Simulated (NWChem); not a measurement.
# PbO (SMILES [O][Pb]) at BeckeHandH/CRENBL (core potential)

What is the energy difference between two shapes of PbO at BeckeHandH/CRENBL (core potential)? 

The calculation is run with NWChem 7.3.0.

3 further runs of the same task are left out: 1 that didn't finish, 2 set aside as unsound or not needed.

**What is known from experiment.**

The most precise values concern the v = 5 level of the excited C′ state of ²⁰⁸PbO. Double-resonance laser spectroscopy of the a–C′ band, on isotopically enriched vapour at 973 K, gives a rotational constant B₅ = 0.2395 ± 0.0003 cm⁻¹ [1]. Vibrational averaging puts B₅ below the equilibrium constant of C′. The vibrational energy is G(5) = 2625.1 ± 0.1 cm⁻¹, taking Te = 24947 cm⁻¹ from earlier work [1]; a revised Te would shift G(5) equally in the opposite sense.

Four other states were seen in emission to the ground state X from flames of lead vapour and ozone at 500–600 K [2]. The a–X (0,0) band lies at 15912 cm⁻¹ from a fit to band heads, and the B–X (0,0) head was observed at 22178 cm⁻¹ [2]. The terms linear in v′ are 478.4 cm⁻¹ for a and 502.0 cm⁻¹ for B, with quadratic terms of −2.5 and −3.8 cm⁻¹ [2]. The authors regard earlier literature constants for a, A and B as better determined than their own [2]. Minimum-to-minimum energies lie above the (0,0) positions by roughly 0.01–0.02 eV, since X has the larger zero-point energy.

For A, the part of the emission that follows laser excitation of the ozone gives a (0,0) head at 19708 cm⁻¹ and a linear term of 441.9 cm⁻¹, under a tentative assignment [2]. Individual heads depart from the A and b fits by up to several tens of cm⁻¹ [2].

The b state has a linear term of 441.0 cm⁻¹ and a head at 16297 cm⁻¹ assigned as (0,0) [2]. This assignment is tentative: the numbering rests on band positions without isotope shifts and could be off by a whole vibrational quantum.

Sources

[1] "Preparation and detection of states with simultaneous spin alignment and molecular orientation in PbO" (2008, arXiv:0807.4851)
[2] "A Study of the Chemiluminescence of the Pb + O3 Reactions" (1976, doi:10.6028/jres.080A.018)

The runs below aren't set against these values.

**1. The system as given**

PbO: 2 atoms, total charge 0, spin state singlet. As SMILES, `[O][Pb]`. The bond length is the measured one.

Bond lengths: O1–Pb2 1.922 Å.

**2. The charge distribution at BeckeHandH/CRENBL (core potential)**

Input file geom.nw:

```
start geom
title "OPb BeckeHandH"
memory 2200 mb
geometry units bohr noautosym nocenter noautoz
   O    0.00000000   0.00000000   0.00000000
   Pb   0.00000000   0.00000000   3.63170023
end
basis "ao basis" spherical bse
   * library CRENBL
end
ecp bse
   O library CRENBL
   Pb library CRENBL
end
dft
   xc beckehandh
   mult 1
   grid medium
   iterations 100
   mulliken
end
property
   dipole
   quadrupole
   efield
   electrondensity
   octupole
   moldenfile
   molden_norm janpa
end
task dft property
```

On the command line:

```console
$ nwchem geom.nw > geom.out
```

The log of the run:

```text
[...]
          Wavefunction type:  closed shell.
          No. of atoms     :     2
          No. of electrons :    20
[...]
          Charge           :     0
          Spin multiplicity:     1
[...]
          AO basis - number of functions:    48
[...]
              XC Information
              --------------
           Becke half-and-half Method XC Potential
                     Hartree-Fock (Exact) Exchange  0.500
                        Slater Exchange Functional  0.500 local
            Perdew 1991 LDA Correlation Functional  0.500 local
[...]
 d= 0,ls=0.0,diis     1    -76.0778197385 -9.92D+01  6.58D-02  1.62D+00     0.2
[...]
 d= 0,ls=0.0,diis    10    -76.3187231485 -7.46D-08  4.68D-06  9.35D-09     1.1
         Total DFT energy =      -76.318723148503
      One electron energy =     -180.274869537599
           Coulomb energy =       90.494781114783
    Exchange-Corr. energy =       -9.668297054673
 Nuclear repulsion energy =       23.129662328986
[...]
      Total Density - Mulliken Population Analysis
     ---------------------------------------------
    Atom       Charge   Shell Charges
 -----------   ------   -------------------------------------------------------
    1 O    6     6.58  -0.06  0.99  0.53  0.45  0.08  0.82  2.07  1.70
    2 Pb  14    13.42  -0.77  1.56  1.15 -0.07  0.96  0.43  5.28  4.12  0.68  0.09
[...]
   Dipole moment        5.5529025021 Debye(s)
             DMX       -0.0000000092 DMXEFC        0.0000000000
             DMY        0.0000000114 DMYEFC        0.0000000000
             DMZ        5.5529025021 DMZEFC        0.0000000000
   -EFC- dipole         0.0000000000 DEBYE(S)
   Total dipole         5.5529025021 DEBYE(S)
[...]
```

It took 1.7 s on 1 thread of Intel Xeon Platinum 8175M at 2.50GHz (Skylake/Cascade Lake), shared host; peak memory 0.11 GiB.

Atomic charges (e):

| atom | Mulliken | Löwdin |
| --- | --- | --- |
| O1 | -0.580 | -0.550 |
| Pb2 | +0.580 | +0.550 |

**3. The distorted shape, same level**

Input file opb.nw:

```
start opb
memory stack 880 mb heap 220 mb global 1100 mb

geometry noautosym nocenter noautoz
 O        0.010647       0.001902       0.001462
 Pb      -0.035160       0.003165       1.904530
end

basis spherical bse
 O library CRENBL
 Pb library CRENBL
end

ecp bse
 O library CRENBL
 Pb library CRENBL
end

dft
 xc beckehandh
 grid medium
 iterations 100
 mulliken
end

property
 dipole
 quadrupole
 efield
 electrondensity
 octupole
 moldenfile
 molden_norm janpa
end

task dft property
```

On the command line:

```console
$ nwchem opb.nw > opb.out
```

The log of the run:

```text
[...]
          Wavefunction type:  closed shell.
          No. of atoms     :     2
          No. of electrons :    20
[...]
          Charge           :     0
          Spin multiplicity:     1
[...]
          AO basis - number of functions:    48
[...]
              XC Information
              --------------
           Becke half-and-half Method XC Potential
                     Hartree-Fock (Exact) Exchange  0.500
                        Slater Exchange Functional  0.500 local
            Perdew 1991 LDA Correlation Functional  0.500 local
[...]
 d= 0,ls=0.0,diis     1    -76.0817851777 -9.94D+01  6.48D-02  1.59D+00     0.3
[...]
 d= 0,ls=0.0,diis    10    -76.3159415167 -3.88D-08  3.15D-06  4.65D-09     1.3
         Total DFT energy =      -76.315941516707
      One electron energy =     -180.700363407623
           Coulomb energy =       90.710545890641
    Exchange-Corr. energy =       -9.676843994634
 Nuclear repulsion energy =       23.350719994908
[...]
      Total Density - Mulliken Population Analysis
     ---------------------------------------------
    Atom       Charge   Shell Charges
 -----------   ------   -------------------------------------------------------
    1 O    6     6.58  -0.06  0.99  0.54  0.44  0.08  0.82  2.08  1.69
    2 Pb  14    13.42  -0.77  1.56  1.15 -0.07  0.97  0.42  5.28  4.12  0.68  0.09
[...]
   Dipole moment        5.4392096502 Debye(s)
             DMX       -0.1308842691 DMXEFC        0.0000000000
             DMY        0.0036087300 DMYEFC        0.0000000000
             DMZ        5.4376334838 DMZEFC        0.0000000000
   -EFC- dipole         0.0000000000 DEBYE(S)
   Total dipole         5.4392096502 DEBYE(S)
[...]
```

Run time: 1.9 s. Hardware: 1 thread of Intel Xeon Platinum 8175M at 2.50GHz (Skylake/Cascade Lake), shared host; peak memory 0.11 GiB.

Atomic charges (e):

| atom | Mulliken | Löwdin |
| --- | --- | --- |
| O1 | -0.580 | -0.550 |
| Pb2 | +0.580 | +0.550 |

**4. What came out**

Level: BeckeHandH/CRENBL (core potential).

| quantity | value |
| --- | --- |
| first shape: total energy | -76.31872 Eh |
| first shape: dipole moment | 5.55 D |
| first shape: HOMO energy | -7.85 eV |
| first shape: LUMO energy | -1.24 eV |
| first shape: HOMO–LUMO gap | 6.61 eV |
| distorted shape: total energy | -76.31594 Eh |
| distorted shape: dipole moment | 5.44 D |
| distorted shape: HOMO energy | -7.85 eV |
| distorted shape: LUMO energy | -1.20 eV |
| distorted shape: HOMO–LUMO gap | 6.65 eV |
| energy change with the atoms displaced | 0.076 eV |

In words: With the atoms displaced the energy rises by 0.08 eV (7.3 kJ/mol). The first shape isn't relaxed at this level, so the change isn't measured from a minimum.
